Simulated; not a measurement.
# CrAgO2: a scan of the volume, part 2 of 4

This session on CrAgO2 sets out to follow energy and moments against volume.

DFT PBE+U, scalar-relativistic, plane waves, PAW. Earlier steps stand in the parts before.

**4. V/V0 = 0.86, start: ferromagnetic**

File input.yaml:

```yaml
crystal:
  lattice:
    - [1.4193214064, 0.8194455961, 5.8674758999]
    - [-1.4193214064, 0.8194455961, 5.8674758999]
    - [0.0, -1.6388911921, 5.8674758999]
  atoms:
    - { symbol: Cr, position: [0.5, 0.5, 0.5], spin: 3.0 }
    - { symbol: Ag, position: [0.0, 0.0, 0.0] }
    - { symbol: O, position: [0.1119, 0.1119, 0.1119] }
    - { symbol: O, position: [0.8881, 0.8881, 0.8881] }
basis:
  ecutwfc: 420
kpoints:
  mp_grid: { grid: [12, 12, 12] }
hamiltonian:
  xc: pbe
  hubbard: { sites: [{ species: Cr, l: d, u_eff: 3.7 }] }
scf:
  occupations: { method: gaussian, width: 0.02 }
output:
  forces: true
  stress: true
  eigenvalues: true
  populations: true
magnetization:
  spin_polarized: true
```

On the command line:

```console
dft run input.yaml --threads 1 --pin off --max-ram 2560MiB --backend cpu --events-out ev --progress --plain --runs-dir out
```

Log:

```text
Warning: RAYON_NUM_THREADS=1 ignored (pool sized by the plan → 1); use --threads N
basis.fft_grid_basis auto: the FFT boxes are laid along the combinations [[1, 0, -1], [0, 1, -1], [0, 0, 1]] of the cell's own vectors, 2.839, 2.839 and 6.092 Å long. The dense box has 20×20×45 points. Along the cell's own vectors, as sized, it would have 45×45×45, 5.06 times as many. Of the 12 symmetry operations that the crystal satisfies within crystal.symmetry.tolerance (time reversal apart; of a slab, those that keep its plane) the dense box along the cell's own vectors carries 12, and the one as laid loses 8 of those. basis.fft_grid_basis: typed keeps the cell's own vectors: state it where this run's energies or levels are differenced outside the engine with another run's, or held beside a run that keeps those vectors.
Cr: projections on atomic orbitals take those of the free atom [Ne] 3s2 3p6 3d5 4s1, of charge +0.00 (hamiltonian.pseudopotentials.projection_atoms); the dataset's partial waves leave at most 7.0e-7 of an orbital's norm unspanned inside its sphere
Ag: projections on atomic orbitals take those of the free atom [Ar 3d10] 4s2 4p6 4d10 5s1, of charge +0.00 (hamiltonian.pseudopotentials.projection_atoms); the dataset's partial waves leave at most 1.2e-5 of an orbital's norm unspanned inside its sphere
O: projections on atomic orbitals take those of the free atom [He] 2s2 2p4, of charge +0.00 (hamiltonian.pseudopotentials.projection_atoms); the dataset's partial waves leave at most 1.9e-8 of an orbital's norm unspanned inside its sphere
Engine: dft, aarch64-unknown-linux-gnu
Pseudopotentials: kind: paw
Pseudopotential: Cr, paw, valence charge 14, recommended cutoff 420 eV (normal), Cr.paw
Pseudopotential: Ag, paw, valence charge 19, recommended cutoff 420 eV (normal), Ag.paw
Pseudopotential: O, paw, valence charge 6, recommended cutoff 420 eV (normal), O.paw
Functional definition: PBE
  parameter kappa = 0.804
  parameter beta = 0.06672455060314922
  exchange = pbe_x(kappa = kappa, mu = beta*pi^2/3)
  correlation = pbe_c(beta = beta)
Crystal: 4 atoms, lattice volume = 40.945 Å³
Basis set: ecut = 420 eV, 805 PW (Γ), FFT grids on a1−a3, a2−a3, a3, exchange–correlation on 40×40×90 points (8 copies of the dense FFT grid, shifted against one another)
Bands: 29, of which v1, the nominal top of the filled ones, is band 23 counted from 1 (22 counted from 0)
Symmetry: 12 space group operations
Space group: R-3m (ITA 166), of the structure as read, at distance tolerance 3.4e-5 Å
Magnetic group: BNS 166.97 (UNI 1327), of the structure as read, at distance tolerance 3.4e-5 Å
k-points: 189 of 1728
Non-local potential: Cr, projectors of the file, l = 0: 3, l = 1: 2, l = 2: 3, l = 3: 1
Non-local potential: Ag, projectors of the file, l = 0: 3, l = 1: 2, l = 2: 2, l = 3: 1
Non-local potential: O, projectors of the file, l = 0: 2, l = 1: 2, l = 2: 1
PAW form: soft (Blöchl's): semilocal exchange-correlation on the pseudo side does not see the compensation charge
PAW one-centre angular grid: Cr, 590 points (default); XC on 64 Gauss nodes
PAW one-centre angular grid: Ag, 590 points (default); XC on 64 Gauss nodes
PAW one-centre angular grid: O, 110 points (default); XC on 64 Gauss nodes
Initial density: superposition of atomic densities (chi_scale 0.1, normalization cell, long waves kept (reshape's long-wave potential 0.48 eV rms))
Starting moments: Σ|m| = 3 μB on 1 of 4 sites
Initial wavefunctions: pseudopotential atomic-orbital guess
Functional: x = pbe(κ = 0.804, μ = 0.2195149727645171), c = pbe(β = 0.06672455060314922)
SCF iter   1: F=—  HF=-12099.206208 eV  |F-HF|=—  |Δ(HF+E_count)|=         —  Δρ=4.78e-2 (↑4.78e-2 ↓3.59e-2)  dr2=1.88e0  dr2_m=2.80e-1  M=3.000 μB ∫|m|=3.265 μB  β_m=1.00  ethr=3.10e-3  ⟨swp⟩=5.0  Hψ=38449  notcnv=0
preconditioner: auto → none  [insulator: Δε(μ)=0.311 eV  Ē_g=12.501 eV  σ=0.020 eV  W_gap=1.00  n_scr=16 (ndim 8)  ℏωp=31.3 eV  f_vac=0.000  D(μ)=0.00/eV (n_scr^D=0)  ε∞_Penn≈7.2]
SCF iter   2: F=—  HF=-12099.822335 eV  |F-HF|=—  |Δ(HF+E_count)|=   6.16e-1  Δρ=2.51e-2 (↑2.51e-2 ↓1.71e-2)  dr2=3.34e-1  dr2_m=2.59e-2  M=3.000 μB ∫|m|=3.339 μB  β_m=1.00  ethr=3.10e-3  ⟨swp⟩=2.4  Hψ=22117  notcnv=0  defer=471
SCF iter   3: F=—  HF=-12100.056815 eV  |F-HF|=—  |Δ(HF+E_count)|=   2.34e-1  Δρ=1.61e-2 (↑1.61e-2 ↓1.23e-2)  dr2=1.36e-1  dr2_m=5.45e-3  M=3.000 μB ∫|m|=3.266 μB  β_m=0.30  ethr=7.42e-4  ⟨swp⟩=2.3  Hψ=17001  notcnv=0  defer=462
SCF iter   4: F=—  HF=-12100.260110 eV  |F-HF|=—  |Δ(HF+E_count)|=   2.03e-1  Δρ=6.90e-3 (↑4.65e-3 ↓6.90e-3)  dr2=2.11e-2  dr2_m=2.74e-3  M=3.000 μB ∫|m|=3.242 μB  β_m=0.30  ethr=3.02e-4  ⟨swp⟩=2.1  Hψ=18738  notcnv=0  defer=461
SCF iter   5: F=—  HF=-12100.347464 eV  |F-HF|=—  |Δ(HF+E_count)|=   8.74e-2  Δρ=5.04e-3 (↑5.04e-3 ↓3.61e-3)  dr2=3.88e-3  dr2_m=4.73e-3  M=3.000 μB ∫|m|=3.207 μB  β_m=0.30  ethr=4.69e-5  ⟨swp⟩=2.1  Hψ=16069  notcnv=0  defer=462
SCF iter   6: F=—  HF=-12100.400166 eV  |F-HF|=—  |Δ(HF+E_count)|=   5.27e-2  Δρ=4.01e-3 (↑4.01e-3 ↓2.61e-3)  dr2=8.54e-4  dr2_m=4.07e-3  M=3.000 μB ∫|m|=3.183 μB  β_m=0.30  ethr=8.61e-6  ⟨swp⟩=2.0  Hψ=18207  notcnv=0  defer=462
SCF iter   7: F=—  HF=-12100.429562 eV  |F-HF|=—  |Δ(HF+E_count)|=   2.94e-2  Δρ=4.04e-3 (↑4.04e-3 ↓2.37e-3)  dr2=1.21e-3  dr2_m=3.84e-3  M=3.000 μB ∫|m|=3.162 μB  β_m=0.30  ethr=1.90e-6  ⟨swp⟩=2.1  Hψ=16560  notcnv=0  defer=462
SCF iter   8: F=—  HF=-12100.446019 eV  |F-HF|=—  |Δ(HF+E_count)|=   1.65e-2  Δρ=3.26e-3 (↑3.26e-3 ↓2.47e-3)  dr2=2.91e-4  dr2_m=3.08e-3  M=3.000 μB ∫|m|=3.146 μB  β_m=0.30  ethr=1.90e-6  ⟨swp⟩=2.1  Hψ=17775  notcnv=0  defer=464
SCF iter   9: F=—  HF=-12100.455425 eV  |F-HF|=—  |Δ(HF+E_count)|=   9.41e-3  Δρ=2.78e-3 (↑2.10e-3 ↓2.78e-3)  dr2=2.56e-4  dr2_m=2.23e-3  M=3.000 μB ∫|m|=3.134 μB  β_m=0.30  ethr=6.46e-7  ⟨swp⟩=2.0  Hψ=20261  notcnv=0  defer=464
SCF iter  10: F=—  HF=-12100.460754 eV  |F-HF|=—  |Δ(HF+E_count)|=   5.33e-3  Δρ=2.33e-3 (↑2.33e-3 ↓2.14e-3)  dr2=1.65e-5  dr2_m=1.87e-3  M=3.000 μB ∫|m|=3.122 μB  β_m=0.30  ethr=5.68e-7  ⟨swp⟩=1.6  Hψ=14826  notcnv=0  defer=464
SCF iter  11: F=—  HF=-12100.463984 eV  |F-HF|=—  |Δ(HF+E_count)|=   3.23e-3  Δρ=2.12e-3 (↑2.12e-3 ↓1.79e-3)  dr2=4.87e-5  dr2_m=1.44e-3  M=3.000 μB ∫|m|=3.113 μB  β_m=0.30  ethr=3.66e-8  ⟨swp⟩=2.0  Hψ=17184  notcnv=0  defer=464
SCF iter  12: F=—  HF=-12100.465917 eV  |F-HF|=—  |Δ(HF+E_count)|=   1.93e-3  Δρ=1.87e-3 (↑1.37e-3 ↓1.87e-3)  dr2=1.12e-4  dr2_m=9.84e-4  M=3.000 μB ∫|m|=3.107 μB  β_m=0.30  ethr=3.66e-8  ⟨swp⟩=2.7  Hψ=20563  notcnv=0  defer=464
SCF iter  13: F=—  HF=-12100.467047 eV  |F-HF|=—  |Δ(HF+E_count)|=   1.13e-3  Δρ=1.62e-3 (↑1.62e-3 ↓1.27e-3)  dr2=5.50e-5  dr2_m=7.86e-4  M=3.000 μB ∫|m|=3.100 μB  β_m=0.30  ethr=3.66e-8  ⟨swp⟩=2.5  Hψ=19072  notcnv=0  defer=464
Mixer restart at iter 13: flushing history
spin-set hold released at iteration 13 (site moments contracting): the magnetisation degrees of freedom join the quasi-Newton model from the next iteration; the mixer history was flushed
SCF iter  14: F=—  HF=-12100.467754 eV  |F-HF|=—  |Δ(HF+E_count)|=   7.07e-4  Δρ=1.24e-3 (↑1.24e-3 ↓1.18e-3)  dr2=2.67e-6  dr2_m=5.47e-4  M=3.000 μB ∫|m|=3.096 μB  β_m=0.64  ethr=3.66e-8  ⟨swp⟩=2.0  Hψ=18642  notcnv=0  defer=464
SCF iter  15: F=—  HF=-12100.469145 eV  |F-HF|=—  |Δ(HF+E_count)|=   1.39e-3  Δρ=1.27e-3 (↑1.27e-3 ↓3.51e-4)  dr2=1.16e-3  dr2_m=8.38e-5  M=3.000 μB ∫|m|=3.079 μB  β_m=0.48  ethr=5.93e-9  ⟨swp⟩=3.5  Hψ=25755  notcnv=0  defer=464
SCF iter  16: F=—  HF=-12100.468919 eV  |F-HF|=—  |Δ(HF+E_count)|=   2.26e-4  Δρ=1.98e-4 (↑1.07e-4 ↓1.98e-4)  dr2=6.80e-6  dr2_m=8.16e-6  M=3.000 μB ∫|m|=3.076 μB  β_m=0.71  ethr=5.93e-9  ⟨swp⟩=3.5  Hψ=26269  notcnv=0  defer=464
SCF iter  17: F=—  HF=-12100.468935 eV  |F-HF|=—  |Δ(HF+E_count)|=   1.63e-5  Δρ=7.80e-5 (↑2.81e-5 ↓7.80e-5)  dr2=3.57e-6  dr2_m=4.69e-7  M=3.000 μB ∫|m|=3.075 μB  β_m=0.76  ethr=5.93e-9  ⟨swp⟩=2.0  Hψ=18683  notcnv=0  defer=464
SCF iter  18: F=—  HF=-12100.468937 eV  |F-HF|=—  |Δ(HF+E_count)|=   2.49e-6  Δρ=7.69e-5 (↑7.69e-5 ↓6.06e-5)  dr2=9.77e-6  dr2_m=5.46e-8  M=3.000 μB ∫|m|=3.075 μB  β_m=0.53  ethr=5.93e-9  ⟨swp⟩=2.2  Hψ=19118  notcnv=0  defer=464
SCF iter  19: F=-12100.468935 eV  HF=-12100.468935 eV  |F-HF|=6.53e-9  |Δ(HF+E_count)|=   2.53e-6  Δρ=7.70e-6 (↑7.70e-6 ↓5.10e-6)  dr2=4.50e-9  dr2_m=1.47e-8  M=3.000 μB ∫|m|=3.075 μB  ethr=2.22e-10  ⟨swp⟩=8.2  Hψ=54063  notcnv=0
SCF 1 converged in 19 iterations: F = -12100.468935 eV  dr2 = 4.50e-9
SCF converged after 19 iterations
Magnetization: 3.0000 μB (24.0000 up, 21.0000 down)
Absolute magnetization: 3.0760 μB (∫|ρ↑−ρ↓|, with the PAW one-centre terms)
Spin contamination: 0.0199 ħ² per cell (⟨S²⟩ above its minimum at these occupations)
Per-site moments (μB) at R_I (Å): [(2.3481915793422625, 0.7843263141858939), (0.008963585285192633, 0.8125060595835274), (0.0022432315839667526, 0.784326314185894), (0.0022432315839666472, 0.7843263141858939)]
Free energy (F): -12100.468935 eV
Harris-Foulkes:  -12100.468935 eV  (|F-HF|=6.53e-9)
Internal energy: -12100.468935 eV  (E = F + TS)
E sigma→0 (E₀):  -12100.468935 eV
Fermi energy:    16.496259 eV
--- Per-component energies (eV) ---
  E_band       = -395.594962
  E_kinetic    = 1231.478686
  E_local      = -4212.978759  (includes V_loc(G=0)·N_el)
  E_nonlocal   = 260.061615
  E_hartree    = 1829.465290
  E_xc         = -474.251358
  E_vxc        = -604.428027  (∫ρ·V_xc dr)
  E_hubbard    = 2.075958  (on-site DFT+U / exact-exchange correction)
  E_vhub       = -4.014114  (the Hubbard potential's part of the band-sum identity)
  E_paw        = -5416.207318  (= ΣΔE_a)
  E_vpaw       = -724.649058  (= ΣTr[D̂ρ^β])
  E_aug_tail   = 0.005950  (compensation charges beyond the density's cutoff)
  E_ewald      = -5320.118999
  E_smearing   = -0.000000  (= −TS)
  E_closure    = -0.000000  (closes the sum)
  Σ components = -12100.468935   (vs F -12100.468935, Δ=0.00e0)
--- Forces (eV/Å), atoms counted from 1 ---
  atom   1  Cr     0.00000000     0.00000000     0.00000000
  atom   2  Ag    -0.00000000    -0.00000000     0.00000000
  atom   3  O      0.00000000    -0.00000000    -0.50440668
  atom   4  O      0.00000000     0.00000000     0.50440668
  max |Σ_I F_I| component: 1.11e-16 eV/Å
--- Stress (GPa, compression-positive) ---
       42.389360       0.000000       0.000000
        0.000000      42.389360       0.000000
        0.000000       0.000000      52.555331
  P = ⅓ Tr σ = 45.7780 GPa (457.780 kbar)
--- Band table (eV; the first three rows and the last of 378) ---
  k-point 0 ↑: bands = ["-76.0926", "-57.1944", "-39.6763", "-39.4718", "-39.4718", "-28.5612", "-28.4504", "-28.4504", "-5.1027", "-3.1010", "6.2919", "9.2962", "9.2962", "9.3772", "11.2535", "11.2535", "11.6805", "12.2406", "12.2406", "13.1188", "13.1188", "13.3086", "13.3086", "13.8163", "18.2397", "19.8424", "19.8424", "22.0063", "25.3457"]
  k-point 1 ↑: bands = ["-76.0915", "-57.1904", "-39.6751", "-39.4822", "-39.4744", "-28.5571", "-28.4729", "-28.4552", "-5.0082", "-3.1092", "6.4096", "9.0243", "9.3772", "9.5127", "11.1836", "11.3542", "11.8634", "12.0778", "12.2272", "12.5760", "12.6151", "13.6412", "13.8136", "13.8776", "18.3310", "19.5903", "19.8009", "22.4018", "25.5557"]
  k-point 2 ↑: bands = ["-76.0884", "-57.1806", "-39.6717", "-39.5105", "-39.4815", "-28.5464", "-28.5330", "-28.4681", "-4.7447", "-3.1348", "6.7405", "8.5158", "9.5982", "9.8050", "10.9163", "11.3668", "11.6015", "11.9629", "12.0966", "12.2848", "12.5077", "13.7837", "14.0918", "14.2542", "18.4563", "19.2334", "19.7081", "23.2607", "26.1246"]
  k-point 188 ↓: bands = ["-76.0825", "-54.1892", "-39.6664", "-39.4646", "-39.4646", "-25.5851", "-25.5446", "-25.5446", "-4.7573", "-3.3369", "8.8743", "9.3047", "9.7346", "10.4280", "10.4280", "11.2764", "11.2764", "11.5125", "11.5125", "14.0705", "14.0705", "19.0987", "19.0987", "19.2074", "19.9729", "21.2433", "21.2433", "21.3501", "25.6096"]
Occupation matrices written to <dir>
--- Löwdin populations: 4 sites ---
  site symbol       q [e]    m [muB]
     0     Cr     12.7815     2.8793
     1     Ag     18.4468     0.0524
     2      O      6.7941     0.0138
     3      O      6.7941     0.0138
  spilling = 0.004076 (of n_electrons = 45.000000)
```

Wall time 50 s (1 thread of Arm Neoverse V2, shared host); peak memory 0.72 GiB.

Result: -3025.1172 eV/atom at zero smearing, pressure 45.78 GPa, largest force 0.504 eV/Å and a gap of 1.75 eV on the mesh. Site moments in spheres: Cr +2.35 μB; cell moment 3.00 μB.

[end of part 2 of 4]
